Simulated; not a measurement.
# TaRu: a sublattice displacement scan

Aim: for TaRu, measure how stiffly every Ru atom is held.

Computed with an electronic-structure code (DFT r2SCAN, scalar-relativistic, plane waves, PAW, unless a step's input says otherwise).

2 further runs of the same task are left out: 2 set aside as unsound or not needed. Runs told in other sessions of the task aren't counted.

**1. The structure to begin with**

The structure is cubic, space group Pm-3m (No. 221). Conventional cell: a = 3.155 Å, b = 3.155 Å, c = 3.155 Å, α = 90.00°, β = 90.00°, γ = 90.00°. Ta (site symmetry m-3m) is surrounded by 8 Ru at 2.73 Å. Ru (site symmetry m-3m) is surrounded by 8 Ta at 2.73 Å.

As a file:

```xyz
2
Lattice="3.1549 0.0000 0.0000 0.0000 3.1549 0.0000 0.0000 0.0000 3.1549" Properties=species:S:1:pos:R:3 pbc="T T T"
Ta    1.5774    1.5774    1.5774
Ru    0.0000    0.0000    0.0000
```

This cell was relaxed beforehand with the same method: volume 15.70 Å³/atom, gap on the mesh none (metal).

**2. Zero of energy**

The reference gives a free energy of -15835.6706 eV, pressure 0.00 GPa, largest force 0.000 eV/Å and gap on the mesh none (metal). It was computed beforehand with the settings of the runs below.

**3. The scan: a sublattice displacement scan**

Every Ru atom is moved by x along the Cartesian unit vector (0.000, 0.000, 1.000); the cell and all other atoms stay fixed. Forces below are components along that vector, summed over the moved atoms.

**4. At x = -0.500 Å**

input.yaml

```yaml
crystal:
  lattice:
    - [3.1548630375, 0.0, 0.0]
    - [0.0, 3.1548630375, 0.0]
    - [0.0, 0.0, 3.1548630375]
  atoms:
    - { symbol: Ta, position: [0.5, 0.5, 0.5] }
    - { symbol: Ru, position: [0.0, 0.0, -0.1584854854] }
basis:
  ecutwfc: 500
kpoints:
  mp_grid: { grid: [20, 20, 20] }
hamiltonian:
  xc: r2scan
scf:
  occupations: { method: gaussian, width: 0.15 }
output:
  forces: true
  stress: true
  eigenvalues: true
```

Run with:

```bash
$ dft run input.yaml --threads 1 --pin off --max-ram 2560MiB --backend cpu --events-out ev --progress --plain --runs-dir out
```

What it wrote:

```text
Warning: RAYON_NUM_THREADS=1 ignored (pool sized by the plan → 1); use --threads N
Engine: dft, x86_64-unknown-linux-gnu
Pseudopotentials: kind: paw
Pseudopotential: Ta, paw, valence charge 13, recommended cutoff 500 eV (meta_gga), Ta.paw
Pseudopotential: Ru, paw, valence charge 16, recommended cutoff 500 eV (meta_gga), Ru.paw
Functional definition: r2SCAN
  parameter k0 = 0.174
  parameter k1 = 0.065
  parameter a1 = 4.9479
  exchange = r2scan_x(k0 = k0, k1 = k1, a1 = a1)
  correlation = r2scan_c
Crystal: 2 atoms, lattice volume = 31.401 Å³
Basis set: ecut = 500 eV, 799 PW (Γ), exchange–correlation on 96×96×96 points (64 copies of the dense FFT grid, shifted against one another)
Bands: 19, of which v1, the nominal top of the filled ones, is band 15 counted from 1 (14 counted from 0)
Symmetry: 8 space group operations
Space group: P4mm (ITA 99), of the structure as read, at distance tolerance 3.2e-5 Å
k-points: 726 of 8000 (time reversal used)
Non-local potential: Ta, projectors of the file, l = 0: 3, l = 1: 2, l = 2: 2, l = 3: 1
Non-local potential: Ru, projectors of the file, l = 0: 3, l = 1: 2, l = 2: 2, l = 3: 1
PAW form: soft (Blöchl's): semilocal exchange-correlation on the pseudo side does not see the compensation charge
PAW frozen core: Ta, regenerated for the run's functional (the file was generated under x = pbe(κ = 0.804, μ = 0.2195149727645171), c = pbe(β = 0.06672455060314922))
PAW frozen core: Ru, regenerated for the run's functional (the file was generated under x = pbe(κ = 0.804, μ = 0.2195149727645171), c = pbe(β = 0.06672455060314922))
PAW one-centre angular grid: Ta, 590 points (default); XC on 160 Gauss nodes
PAW one-centre angular grid: Ru, 590 points (default); XC on 160 Gauss nodes
Initial density: superposition of atomic densities (neutral atoms: chi_scale 0, normalization atom), corrected by the library's trained network
Initial wavefunctions: pseudopotential atomic-orbital guess
Functional: x = r2scan, c = r2scan; τ floored in thin density (d = 2e-4 eV/Å³)
SCF iter   1: F=—  HF=-15834.962971 eV  |F-HF|=—  |Δ(HF+E_count)|=         —  Δρ=1.38e-2  dr2=5.16e-2  dr2_τ=4.82e-2  ethr=1.77e-3  ⟨swp⟩=5.2  Hψ=62526  notcnv=0
preconditioner: auto → none  [metal: Δε(μ)=0.004 eV  Ē_g=6.238 eV  σ=0.150 eV  W_gap=0.02  n_scr=6 (ndim 8)  ℏωp=23.9 eV  f_vac=0.000  D(μ)=1.73/eV (n_scr^D=18)  sad-step TF]
SCF iter   2: F=—  HF=-15834.991709 eV  |F-HF|=—  |Δ(HF+E_count)|=   2.87e-2  Δρ=7.44e-3  dr2=2.02e-2  dr2_τ=4.48e-3  ethr=1.78e-4  ⟨swp⟩=2.2  Hψ=27762  notcnv=0
SCF iter   3: F=—  HF=-15834.992168 eV  |F-HF|=—  |Δ(HF+E_count)|=   4.58e-4  Δρ=5.03e-3  dr2=5.37e-3  dr2_τ=6.97e-4  ethr=6.97e-5  ⟨swp⟩=2.2  Hψ=17601  notcnv=0
SCF iter   4: F=—  HF=-15834.993088 eV  |F-HF|=—  |Δ(HF+E_count)|=   9.20e-4  Δρ=2.06e-3  dr2=9.47e-4  dr2_τ=4.24e-5  ethr=1.85e-5  ⟨swp⟩=1.1  Hψ=13949  notcnv=0
SCF iter   5: F=—  HF=-15834.993281 eV  |F-HF|=—  |Δ(HF+E_count)|=   1.93e-4  Δρ=3.56e-4  dr2=2.39e-5  dr2_τ=1.71e-6  ethr=3.27e-6  ⟨swp⟩=2.4  Hψ=22535  notcnv=0
SCF iter   6: F=—  HF=-15834.993304 eV  |F-HF|=—  |Δ(HF+E_count)|=   2.34e-5  Δρ=1.53e-4  dr2=9.72e-6  dr2_τ=8.30e-7  ethr=8.24e-8  ⟨swp⟩=2.0  Hψ=18761  notcnv=0
SCF iter   7: F=—  HF=-15834.993305 eV  |F-HF|=—  |Δ(HF+E_count)|=   4.14e-7  Δρ=5.85e-5  dr2=1.54e-6  dr2_τ=3.00e-8  ethr=3.35e-8  ⟨swp⟩=1.0  Hψ=13784  notcnv=0
SCF iter   8: F=-15834.993305 eV  HF=-15834.993305 eV  |F-HF|=4.60e-8  |Δ(HF+E_count)|=   1.56e-8  Δρ=1.17e-5  dr2=6.45e-8  dr2_τ=1.14e-9  ethr=3.45e-10  ⟨swp⟩=4.0  Hψ=55967  notcnv=0
the search or the solves at the SCF's close seem to have found levels that the self-consistency loop had missed (the run counts 3). By its estimate they hold under 1e-12 electrons; where the run keeps them, the occupations were computed again with them
SCF 1 converged in 8 iterations: F = -15834.993305 eV  dr2 = 6.45e-8
SCF converged after 8 iterations
Free energy (F): -15834.993305 eV
Harris-Foulkes:  -15834.993305 eV  (|F-HF|=4.60e-8)
Internal energy: -15834.974128 eV  (E = F + TS)
E sigma→0 (E₀):  -15834.983716 eV
Entropy (-TS):   -0.019177 eV (-9.589 meV/atom)
Fermi energy:    21.605283 eV
--- Per-component energies (eV) ---
  E_band       = -196.766869
  E_kinetic    = 887.764447
  E_local      = -2009.827012  (includes V_loc(G=0)·N_el)
  E_nonlocal   = 360.198448
  E_hartree    = 688.661755
  E_xc         = -390.383955
  E_vxc        = -491.625590  (∫ρ·V_xc dr)
  E_paw        = -11903.368104  (= ΣΔE_a)
  E_vpaw       = -350.886212  (= ΣTr[D̂ρ^β])
  E_aug_tail   = 0.000159  (compensation charges beyond the density's cutoff)
  E_vtau       = 30.291943  (kinetic-family band-sum trace: ∫τ·v_τ [+ j·A + Jᵃ·Aᵃ] dr)
  E_ewald      = -3466.952630
  E_core_change = -1.067236  (= ΣΔE_core)
  E_smearing   = -0.019177  (= −TS)
  E_closure    = -0.000000  (closes the sum)
  Σ components = -15834.993305   (vs F -15834.993305, Δ=0.00e0)
--- Forces (eV/Å), atoms counted from 1 ---
  atom   1  Ta     0.00000000     0.00000000    -2.65059907
  atom   2  Ru     0.00000000     0.00000000     2.65071100
  max |Σ_I F_I| component: 1.12e-4 eV/Å
--- Stress (GPa, compression-positive) ---
       27.075191       0.000000      -0.000000
        0.000000      27.075191       0.000000
       -0.000000       0.000000       2.459235
  P = ⅓ Tr σ = 18.8699 GPa (188.699 kbar)
--- Band table (eV; the first three rows and the last of 726) ---
  k-point 0: bands = ["-53.6729", "-48.5023", "-22.9812", "-22.9812", "-22.8176", "-14.2843", "-14.2491", "-14.2491", "12.5560", "14.7712", "16.1800", "18.1005", "19.7191", "19.7191", "20.8614", "23.8140", "24.9573", "24.9573", "26.9710"]
  k-point 1: bands = ["-53.6726", "-48.5020", "-22.9806", "-22.9806", "-22.8204", "-14.2935", "-14.2490", "-14.2490", "12.6144", "14.7925", "16.2205", "18.1122", "19.7019", "19.7019", "20.8879", "23.7561", "24.8315", "24.8315", "26.9416"]
  k-point 2: bands = ["-53.6719", "-48.5011", "-22.9793", "-22.9793", "-22.8288", "-14.3200", "-14.2486", "-14.2486", "12.7873", "14.8554", "16.3372", "18.1463", "19.6527", "19.6527", "20.9664", "23.5883", "24.5028", "24.5028", "26.8563"]
  k-point 725: bands = ["-53.6374", "-48.4661", "-23.1051", "-23.1051", "-22.9179", "-14.5844", "-14.5197", "-14.5197", "17.2964", "17.2964", "17.6008", "18.7885", "19.4368", "19.4368", "21.2790", "21.3810", "26.1869", "26.4004", "28.1818"]
```

Wall time 3.1 min (1 thread of Intel Xeon at 2.50GHz (Skylake/Cascade Lake), shared host); peak memory 0.88 GiB.

**5. At x = 0.375 Å**

input.yaml, as its differences from that of step 4:

```diff
@@ -7,3 +7,3 @@
     - { symbol: Ta, position: [0.5, 0.5, 0.5] }
-    - { symbol: Ru, position: [0.0, 0.0, -0.1584854854] }
+    - { symbol: Ru, position: [0.0, 0.0, 0.1188641141] }
 basis:
```

Run with:

```bash
$ dft run input.yaml --threads 1 --pin off --max-ram 2560MiB --backend cpu --events-out ev --progress --plain --runs-dir out
```

What it wrote:

```text
Warning: RAYON_NUM_THREADS=1 ignored (pool sized by the plan → 1); use --threads N
[... 10 set-up lines as earlier in the session ...]
Crystal: 2 atoms, lattice volume = 31.401 Å³
Basis set: ecut = 500 eV, 799 PW (Γ), exchange–correlation on 96×96×96 points (64 copies of the dense FFT grid, shifted against one another)
Bands: 19, of which v1, the nominal top of the filled ones, is band 15 counted from 1 (14 counted from 0)
[... 2 set-up lines as earlier in the session ...]
k-points: 726 of 8000 (time reversal used)
[... 10 set-up lines as earlier in the session ...]
SCF iter   1: F=—  HF=-15835.262825 eV  |F-HF|=—  |Δ(HF+E_count)|=         —  Δρ=1.56e-2  dr2=7.71e-2  dr2_τ=4.62e-2  ethr=1.77e-3  ⟨swp⟩=5.2  Hψ=62275  notcnv=0
preconditioner: auto → none  [metal: Δε(μ)=0.002 eV  Ē_g=6.101 eV  σ=0.150 eV  W_gap=0.01  n_scr=6 (ndim 8)  ℏωp=23.9 eV  f_vac=0.000  D(μ)=2.32/eV (n_scr^D=26)  sad-step TF]
SCF iter   2: F=—  HF=-15835.283904 eV  |F-HF|=—  |Δ(HF+E_count)|=   2.11e-2  Δρ=8.49e-3  dr2=3.36e-2  dr2_τ=8.06e-3  ethr=2.66e-4  ⟨swp⟩=1.8  Hψ=26168  notcnv=0
SCF iter   3: F=—  HF=-15835.282080 eV  |F-HF|=—  |Δ(HF+E_count)|=   1.82e-3  Δρ=4.36e-3  dr2=2.24e-3  dr2_τ=3.57e-4  ethr=1.16e-4  ⟨swp⟩=1.4  Hψ=15815  notcnv=0
SCF iter   4: F=—  HF=-15835.283123 eV  |F-HF|=—  |Δ(HF+E_count)|=   1.04e-3  Δρ=8.78e-4  dr2=1.72e-4  dr2_τ=1.67e-5  ethr=7.71e-6  ⟨swp⟩=2.2  Hψ=20690  notcnv=0
SCF iter   5: F=—  HF=-15835.283169 eV  |F-HF|=—  |Δ(HF+E_count)|=   4.59e-5  Δρ=2.28e-4  dr2=9.47e-6  dr2_τ=1.71e-6  ethr=5.94e-7  ⟨swp⟩=2.0  Hψ=18527  notcnv=0
SCF iter   6: F=—  HF=-15835.283176 eV  |F-HF|=—  |Δ(HF+E_count)|=   6.90e-6  Δρ=1.31e-4  dr2=7.28e-6  dr2_τ=4.43e-7  ethr=3.27e-8  ⟨swp⟩=2.2  Hψ=23423  notcnv=0
SCF iter   7: F=—  HF=-15835.283176 eV  |F-HF|=—  |Δ(HF+E_count)|=   4.29e-8  Δρ=2.96e-5  dr2=4.02e-7  dr2_τ=1.17e-8  ethr=2.51e-8  ⟨swp⟩=1.0  Hψ=13798  notcnv=0
SCF iter   8: F=-15835.283176 eV  HF=-15835.283176 eV  |F-HF|=4.39e-9  |Δ(HF+E_count)|=   7.61e-9  Δρ=3.90e-6  dr2=6.56e-9  dr2_τ=8.78e-10  ethr=3.45e-10  ⟨swp⟩=4.9  Hψ=51010  notcnv=0
SCF 1 converged in 8 iterations: F = -15835.283176 eV  dr2 = 6.56e-9
SCF converged after 8 iterations
Free energy (F): -15835.283176 eV
Harris-Foulkes:  -15835.283176 eV  (|F-HF|=4.39e-9)
Internal energy: -15835.257175 eV  (E = F + TS)
E sigma→0 (E₀):  -15835.270175 eV
Entropy (-TS):   -0.026001 eV (-13.000 meV/atom)
Fermi energy:    21.630546 eV
--- Per-component energies (eV) ---
  E_band       = -196.485429
  E_kinetic    = 885.303814
  E_local      = -1969.054484  (includes V_loc(G=0)·N_el)
  E_nonlocal   = 359.068342
  E_hartree    = 669.448072
  E_xc         = -389.842223
  E_vxc        = -490.794176  (∫ρ·V_xc dr)
  E_paw        = -11902.793930  (= ΣΔE_a)
  E_vpaw       = -350.112256  (= ΣTr[D̂ρ^β])
  E_aug_tail   = 0.000163  (compensation charges beyond the density's cutoff)
  E_vtau       = 30.204769  (kinetic-family band-sum trace: ∫τ·v_τ [+ j·A + Jᵃ·Aᵃ] dr)
  E_ewald      = -3486.319694
  E_core_change = -1.067236  (= ΣΔE_core)
  E_smearing   = -0.026001  (= −TS)
  E_closure    = 0.000000  (closes the sum)
  Σ components = -15835.283176   (vs F -15835.283176, Δ=0.00e0)
--- Forces (eV/Å), atoms counted from 1 ---
  atom   1  Ta    -0.00000000     0.00000000     2.07300456
  atom   2  Ru     0.00000000     0.00000000    -2.07300433
  max |Σ_I F_I| component: 2.37e-7 eV/Å
--- Stress (GPa, compression-positive) ---
       15.872939       0.000000       0.000000
        0.000000      15.872939       0.000000
        0.000000       0.000000       0.562408
  P = ⅓ Tr σ = 10.7694 GPa (107.694 kbar)
--- Band table (eV; the first three rows and the last of 726) ---
  k-point 0: bands = ["-53.7044", "-48.5485", "-22.9674", "-22.9674", "-22.8596", "-14.2957", "-14.2761", "-14.2761", "12.4830", "15.0512", "15.8503", "18.5415", "19.4862", "19.4862", "21.6283", "23.4328", "25.4063", "25.4063", "26.5821"]
  k-point 1: bands = ["-53.7042", "-48.5482", "-22.9669", "-22.9669", "-22.8623", "-14.3050", "-14.2760", "-14.2760", "12.5420", "15.0756", "15.8932", "18.5556", "19.4741", "19.4741", "21.6516", "23.3696", "25.2485", "25.2485", "26.5485"]
  k-point 2: bands = ["-53.7034", "-48.5474", "-22.9654", "-22.9654", "-22.8705", "-14.3320", "-14.2759", "-14.2759", "12.7165", "15.1481", "16.0176", "18.5973", "19.4396", "19.4396", "21.7194", "23.1863", "24.8465", "24.8465", "26.4511"]
  k-point 725: bands = ["-53.6723", "-48.5089", "-23.0766", "-23.0766", "-22.9562", "-14.5998", "-14.5649", "-14.5649", "17.4635", "17.4635", "17.6052", "18.7296", "19.0515", "19.0515", "21.3694", "21.4362", "26.3355", "26.4486", "28.5986"]
```

Wall time 2.4 min (1 thread of Intel Xeon at 2.50GHz (Skylake/Cascade Lake), shared host); peak memory 0.86 GiB.

**6. x = -0.250 Å**

input.yaml, as its differences from that of step 5:

```diff
@@ -7,3 +7,3 @@
     - { symbol: Ta, position: [0.5, 0.5, 0.5] }
-    - { symbol: Ru, position: [0.0, 0.0, 0.1188641141] }
+    - { symbol: Ru, position: [0.0, 0.0, -0.0792427427] }
 basis:
```

Run with:

```bash
$ dft run input.yaml --threads 1 --pin off --max-ram 2560MiB --backend cpu --events-out ev --progress --plain --runs-dir out
```

What it wrote:

```text
Warning: RAYON_NUM_THREADS=1 ignored (pool sized by the plan → 1); use --threads N
[... 10 set-up lines as earlier in the session ...]
Crystal: 2 atoms, lattice volume = 31.401 Å³
Basis set: ecut = 500 eV, 799 PW (Γ), exchange–correlation on 96×96×96 points (64 copies of the dense FFT grid, shifted against one another)
Bands: 19, of which v1, the nominal top of the filled ones, is band 15 counted from 1 (14 counted from 0)
[... 2 set-up lines as earlier in the session ...]
k-points: 726 of 8000 (time reversal used)
[... 10 set-up lines as earlier in the session ...]
SCF iter   1: F=—  HF=-15835.486198 eV  |F-HF|=—  |Δ(HF+E_count)|=         —  Δρ=1.37e-2  dr2=4.87e-2  dr2_τ=4.03e-2  ethr=1.77e-3  ⟨swp⟩=5.1  Hψ=60825  notcnv=0
preconditioner: auto → none  [metal: Δε(μ)=0.001 eV  Ē_g=6.002 eV  σ=0.150 eV  W_gap=0.01  n_scr=6 (ndim 8)  ℏωp=23.9 eV  f_vac=0.000  D(μ)=2.60/eV (n_scr^D=26)  sad-step TF]
SCF iter   2: F=—  HF=-15835.506327 eV  |F-HF|=—  |Δ(HF+E_count)|=   2.01e-2  Δρ=7.60e-3  dr2=2.72e-2  dr2_τ=5.32e-3  ethr=1.68e-4  ⟨swp⟩=2.4  Hψ=26747  notcnv=0
SCF iter   3: F=—  HF=-15835.504868 eV  |F-HF|=—  |Δ(HF+E_count)|=   1.46e-3  Δρ=4.81e-3  dr2=3.73e-3  dr2_τ=5.57e-4  ethr=9.39e-5  ⟨swp⟩=1.4  Hψ=14589  notcnv=0
SCF iter   4: F=—  HF=-15835.505382 eV  |F-HF|=—  |Δ(HF+E_count)|=   5.14e-4  Δρ=1.14e-3  dr2=2.29e-4  dr2_τ=1.46e-5  ethr=1.29e-5  ⟨swp⟩=2.2  Hψ=18832  notcnv=0
SCF iter   5: F=—  HF=-15835.505448 eV  |F-HF|=—  |Δ(HF+E_count)|=   6.66e-5  Δρ=2.45e-4  dr2=1.40e-5  dr2_τ=1.79e-6  ethr=7.89e-7  ⟨swp⟩=2.6  Hψ=22835  notcnv=0
SCF iter   6: F=—  HF=-15835.505456 eV  |F-HF|=—  |Δ(HF+E_count)|=   8.22e-6  Δρ=1.09e-4  dr2=4.72e-6  dr2_τ=2.73e-7  ethr=4.83e-8  ⟨swp⟩=2.2  Hψ=24226  notcnv=0
SCF iter   7: F=—  HF=-15835.505457 eV  |F-HF|=—  |Δ(HF+E_count)|=   2.29e-7  Δρ=2.52e-5  dr2=2.89e-7  dr2_τ=7.64e-9  ethr=1.63e-8  ⟨swp⟩=1.0  Hψ=13794  notcnv=0
```

It took 2.6 min on 1 thread of Intel Xeon at 2.50GHz (Skylake/Cascade Lake), shared host.

The run hit its time limit, so its numbers aren't used.

**7. The scan collected**

| point | energy above the reference (meV/cell) | pressure (GPa) | largest force (eV/Å) |
| --- | --- | --- | --- |
| x = -0.500 Å | 677.3 | 18.9 | 2.65 |
| x = 0.375 Å | 387.4 | 10.8 | 2.07 |

**8. Results**

```
         quantity                           value
  points finished                               2
costliest of them  677.3 meV/cell at x = -0.500 Å
```

What this shows: No fit is made from so few points. Spin-orbit coupling is left out for Ta.
